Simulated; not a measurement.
# ScHg: response to strain

Aim: deform ScHg (equal xx and yy strain of +2 %) and compute stress, forces and field gradients with LAPW, PAW and all-electron datasets made for the crystal.

Program: an electronic-structure code. Level of theory: DFT PBEsol, scalar-relativistic. These are calculated values, not measurements.

### 1 The starting structure

Symmetry: Pm-3m, No. 221, cubic system. The conventional cell has a = 3.480 Å, b = 3.480 Å, c = 3.480 Å, α = 90.00°, β = 90.00°, γ = 90.00°. Sc (site symmetry m-3m) is surrounded by 8 Hg at 3.01 Å. Hg (site symmetry m-3m) is surrounded by 8 Sc at 3.01 Å.

Coordinates:

```cif
data_structure
_symmetry_space_group_name_H-M 'Pm-3m'
_symmetry_Int_Tables_number 221
_cell_length_a 3.4800
_cell_length_b 3.4800
_cell_length_c 3.4800
_cell_angle_alpha 90.000
_cell_angle_beta 90.000
_cell_angle_gamma 90.000
_cell_volume 42.14
loop_
_atom_site_label
_atom_site_type_symbol
_atom_site_symmetry_multiplicity
_atom_site_Wyckoff_symbol
_atom_site_fract_x
_atom_site_fract_y
_atom_site_fract_z
_atom_site_occupancy
Sc1 Sc 1 b 0.50000 0.50000 0.50000 1
Hg1 Hg 1 a 0.00000 0.00000 0.00000 1
```

The file gives the conventional cell by its symmetry; the runs use the cell typed in the input.

Atoms are numbered in the order of the input: Sc1, Hg2.

### 2 After the deformation

Space group Pm-3m before, P4/mmm after.

### 3 Full-potential LAPW

input.yaml reads:

```yaml
crystal:
  lattice:
    - [3.5496, 0.0, 0.0]
    - [0.0, 3.5496, 0.0]
    - [0.0, 0.0, 3.48]
  atoms:
    - { symbol: Sc, position: [0.5, 0.5, 0.5] }
    - { symbol: Hg, position: [0.0, 0.0, 0.0] }
kpoints:
  mp_grid: { grid: [12, 12, 12] }
  band_path:
    path:
      - [0.0, 0.0, 0.0]
      - [0.0, 0.5, 0.0]
      - [0.5, 0.5, 0.0]
      - [0.0, 0.0, 0.0]
      - [0.0, 0.0, 0.5]
      - [0.0, 0.5, 0.5]
      - [0.5, 0.5, 0.5]
      - [0.0, 0.0, 0.5]
      - [0.0, 0.5, 0.0]
    npoints: 5
scf:
  occupations: { method: fermi_dirac, width: 0.08 }
hamiltonian:
  xc: pbesol
  pseudopotentials: { kind: all_electron, lapw: { basis_error: 0.0005 } }
output:
  forces: true
  stress: true
  eigenvalues: true
```

The run is started by

```bash
$ dft run input.yaml --threads 1 --pin off --max-ram 3072MiB --backend cpu --events-out ev --progress --plain --runs-dir out
```

What it wrote, cut to the lines that bear on the results:

```text
LAPW: plane waves up to 7.559 Å⁻¹, error target 5.0e-4 eV per atom; small_component_spin mean_spin; Sc in spheres of 1.479 Å, 11 of its electrons in bands, Dirac shells []; Hg in spheres of 1.575 Å, 34 of its electrons in bands, Dirac shells []
[...]
Pseudopotentials: kind: all_electron
Pseudopotential: Sc, LAPW, valence charge 11, Koelling and Harmon's equation, gaussian nucleus
Pseudopotential: Hg, LAPW, valence charge 34, Koelling and Harmon's equation, gaussian nucleus
Functional definition: PBEsol
[...]
Crystal: 2 atoms, lattice volume = 43.847 Å³
Basis set: ecut = 217.68670621410877 eV, 325 PW (Γ), exchange–correlation at level 2
Bands: 27, of which v1, the nominal top of the filled ones, is band 23 counted from 1 (22 counted from 0)
Symmetry: 16 space group operations
Space group: P4/mmm (ITA 123), of the structure as read, at distance tolerance 3.5e-5 Å
k-points: 196 of 1728
[...]
SCF iter   1: F=—  HF=-554457.083130 eV  |F-HF|=—  |Δ(HF+E_count)|=         —  Δρ=1.74e-2  dr2=1.44e-1  ethr=3.20e-4  ⟨swp⟩=2.7  Hψ=34400  notcnv=0
[...]
the basis was enlarged: its passes take 261.6 KiB over the memory plan, 1 of 1 planned eigensolver slots
[...]
SCF iter   9: F=-554456.635137 eV  HF=-554456.635137 eV  |F-HF|=1.26e-8  |Δ(HF+E_count)|=   3.61e-9  Δρ=7.37e-6  dr2=3.31e-8  ethr=1.83e-9  ⟨swp⟩=2.0  Hψ=16164  notcnv=0
[...]
the search or the solves at the SCF's close seem to have found levels that the self-consistency loop had missed (the run counts 1). By its estimate they hold under 1e-12 electrons; where the run keeps them, the occupations were computed again with them
NSCF: frozen V_eff on 41 k-points
SCF converged after 9 iterations
Free energy (F): -554456.635137 eV
[...]
E sigma→0 (E₀):  -554456.612030 eV
Entropy (-TS):   -0.046215 eV (-23.107 meV/atom)
Fermi energy:    15.629960 eV
[...]
--- Forces (eV/Å), atoms counted from 1 ---
  atom   1  Sc    -0.00000000    -0.00000000     0.00000000
  atom   2  Hg    -0.00000000     0.00000000     0.00000000
[...]
--- Stress (GPa, compression-positive) ---
       -4.150036       0.000000       0.000000
        0.000000      -4.150036       0.000000
        0.000000       0.000000      -3.459090
  P = ⅓ Tr σ = -3.9197 GPa (-39.197 kbar)
--- Band table (eV; the first three rows and the last of 196) ---
  k-point 0: bands = ["-99.8208", "-77.8475", "-77.8347", "-77.8347", "-77.8344", "-77.8244", "-77.8244", "-77.8241", "-48.1750", "-48.1750", "-48.1725", "-34.3358", "-12.9954", "-12.9954", "-12.9787", "7.2382", "7.7918", "7.8130", "8.5517", "8.5882", "8.5882", "15.9215", "15.9689", [...]
[...]
```

It took 33 s on 1 thread of Intel Xeon 6975P-C (Granite Rapids), shared host; peak memory 0.75 GiB.

Read from it: pressure -3.92 GPa; no gap.

### 4 PAW with frozen cores

input.yaml reads:

```yaml
crystal:
  lattice:
    - [3.5496, 0.0, 0.0]
    - [0.0, 3.5496, 0.0]
    - [0.0, 0.0, 3.48]
  atoms:
    - { symbol: Sc, position: [0.5, 0.5, 0.5] }
    - { symbol: Hg, position: [0.0, 0.0, 0.0] }
kpoints:
  mp_grid: { grid: [12, 12, 12] }
scf:
  occupations: { method: fermi_dirac, width: 0.08 }
hamiltonian:
  xc: pbesol
  pseudopotentials: { kind: paw }
output:
  forces: true
  stress: true
  eigenvalues: true
  efg: { contact_densities: true }
```

The run is started by

```bash
$ dft run input.yaml --threads 1 --pin off --max-ram 3072MiB --backend cpu --events-out ev --progress --plain --runs-dir out
```

What it wrote, cut to the lines that bear on the results:

```text
Hg: output.efg is read without spin–orbit coupling, which moves field gradients at and beside such atoms by some per cent and up to a factor of two; PAW files take it under magnetization.noncollinear and magnetization.spin_orbit
[...]
Pseudopotentials: kind: paw
Pseudopotential: Sc, paw, valence charge 11, recommended cutoff 420 eV (normal)
Pseudopotential: Hg, paw, valence charge 20, recommended cutoff 420 eV (normal)
[... 1 set-up line as earlier in the session ...]
[...]
Crystal: 2 atoms, lattice volume = 43.847 Å³
Basis set: ecut = 420 eV, 863 PW (Γ), exchange–correlation on 48×48×48 points (8 copies of the dense FFT grid, shifted against one another)
Bands: 20, of which v1, the nominal top of the filled ones, is band 16 counted from 1 (15 counted from 0)
[... 2 set-up lines as earlier in the session ...]
k-points: 196 of 1728
[...]
  atom   2  Hg     0.00000000     0.00000000     0.00000000
[...]
--- Stress (GPa, compression-positive) ---
       -4.157735       0.000000       0.000000
        0.000000      -4.157735       0.000000
        0.000000       0.000000      -3.465622
  P = ⅓ Tr σ = -3.9270 GPa (-39.270 kbar)
--- PAW observables at the nuclei: V_zz in 10²¹ V/m², potentials from the cell's mean, atoms counted from 1 ---
  atom   1  Sc V_zz =    -0.125608   η = 0.0000   by run symmetry: allowed
            electrostatic potential = -2373.438942 V   contact ρ = 48427.005257 e/Å³
  atom   2  Hg V_zz =    +0.485809   η = 0.0000   by run symmetry: allowed
            electrostatic potential = -16792.942346 V   contact ρ = 14111822.608424 e/Å³
--- Band table (eV; the first three rows and the last of 196) ---
  k-point 0: bands = ["-101.6881", "-50.0389", "-50.0389", "-50.0362", "-36.1942", "-14.8557", "-14.8557", "-14.8390", "5.3778", "5.9321", "5.9533", "6.6911", "6.7277", "6.7277", "14.0619", "14.1093", "16.1117", "16.1524", "16.1524", "18.3767"]
[...]
```

It took 6.1 s on 1 thread of Intel Xeon 6975P-C (Granite Rapids), shared host; peak memory 0.54 GiB.

In short: pressure -3.93 GPa; no gap; Vzz Sc1 -0.13 (η = 0.00), Hg2 0.49 (η = 0.00) (10²¹ V/m²).

### 5 All-electron PAW on datasets made for the crystal

input.yaml, as its differences from that of step 4:

```diff
@@ -14,3 +14,3 @@
   xc: pbesol
-  pseudopotentials: { kind: paw }
+  pseudopotentials: { kind: all_electron, datasets: crystal }
 output:
```

The run is started by

```bash
$ dft run input.yaml --threads 1 --pin off --max-ram 3072MiB --backend cpu --events-out ev --progress --plain --runs-dir out
```

What it wrote, cut to the lines that bear on the results:

```text
[...]
band count auto-derived: 21 (N_el = 31.0; filled up to band 16; 20 by the electrons, moments and atoms)
Hg: output.efg is read without spin–orbit coupling, which moves field gradients at and beside such atoms by some per cent and up to a factor of two; PAW files take it under magnetization.noncollinear and magnetization.spin_orbit
[...]
[... 1 set-up line as earlier in the session ...]
Pseudopotential: Sc, paw, valence charge 11, recommended cutoff 260 eV (normal), Koelling and Harmon's equation, gaussian nucleus
Pseudopotential: Hg, paw, valence charge 20, recommended cutoff 260 eV (normal), Koelling and Harmon's equation, gaussian nucleus
[... 1 set-up line as earlier in the session ...]
[...]
Crystal: 2 atoms, lattice volume = 43.847 Å³
Basis set: ecut = 260 eV, 437 PW (Γ), exchange–correlation on 40×40×40 points (8 copies of the dense FFT grid, shifted against one another)
[...]
  atom   1  Sc    -0.00000000     0.00000000     0.00000000
  atom   2  Hg     0.00000000     0.00000000     0.00000000
[...]
--- Stress (GPa, compression-positive) ---
       -4.148935       0.000000       0.000000
        0.000000      -4.148935       0.000000
        0.000000       0.000000      -3.458420
  P = ⅓ Tr σ = -3.9188 GPa (-39.188 kbar)
--- PAW observables at the nuclei: V_zz in 10²¹ V/m², potentials from the cell's mean, atoms counted from 1 ---
  atom   1  Sc V_zz =    -0.127539   η = 0.0000   by run symmetry: allowed
            electrostatic potential = -2372.037073 V   contact ρ = 48472.369861 e/Å³
  atom   2  Hg V_zz =    +0.488491   η = 0.0000   by run symmetry: allowed
            electrostatic potential = -16789.888401 V   contact ρ = 14102848.616979 e/Å³
--- Band table (eV; the first three rows and the last of 196) ---
  k-point 0: bands = ["-99.8206", "-48.1749", "-48.1749", "-48.1723", "-34.3356", "-12.9952", "-12.9952", "-12.9786", "7.2381", "7.7917", "7.8129", "8.5519", "8.5883", "8.5883", "15.9216", "15.9691", "17.9711", "18.0117", "18.0117"]
[...]
```

Wall time 17 s (1 thread of Intel Xeon 6975P-C (Granite Rapids), shared host); peak memory 0.77 GiB.

Read from it: pressure -3.92 GPa; no gap; Vzz Sc1 -0.13 (η = 0.00), Hg2 0.49 (η = 0.00) (10²¹ V/m²).

### 6 Stress and forces compared

Stress (GPa, compression positive):

| method | xx | yy | zz | yz | xz | xy |
| --- | --- | --- | --- | --- | --- | --- |
| LAPW | -4.15 | -4.15 | -3.46 | 0.00 | 0.00 | 0.00 |
| PAW | -4.16 | -4.16 | -3.47 | 0.00 | 0.00 | 0.00 |
| crystal datasets | -4.15 | -4.15 | -3.46 | 0.00 | 0.00 | 0.00 |

| method | pressure (GPa) | Vzz Sc1 (10²¹ V/m²) | Vzz Hg2 (10²¹ V/m²) | SCF cycles, all passes |
| --- | --- | --- | --- | --- |
| LAPW | -3.92 | – | – | 9 |
| PAW | -3.93 | -0.13 | 0.49 | 6 |
| crystal datasets | -3.92 | -0.13 | 0.49 | 9 |

### 7 Summary of results

```
                                 quantity                                              value
                                 pressure  LAPW -3.92, PAW -3.93, crystal datasets -3.92 GPa
largest shear or deviatoric stress (LAPW)                                           0.46 GPa
```

In words: The largest part of the stress beyond the pressure is 0.46 GPa in size, in the zz component; the atoms are carried along and not relaxed. No run of the undeformed cell stands beside it, so the pressure holds what the given cell had before the change. PAW: stress within 0.01 GPa of LAPW. Crystal datasets: stress within 0.01 GPa of LAPW. Spin-orbit coupling is left out, though the cell holds Hg; in elements this heavy it can shift bands and gaps by tenths of an eV.
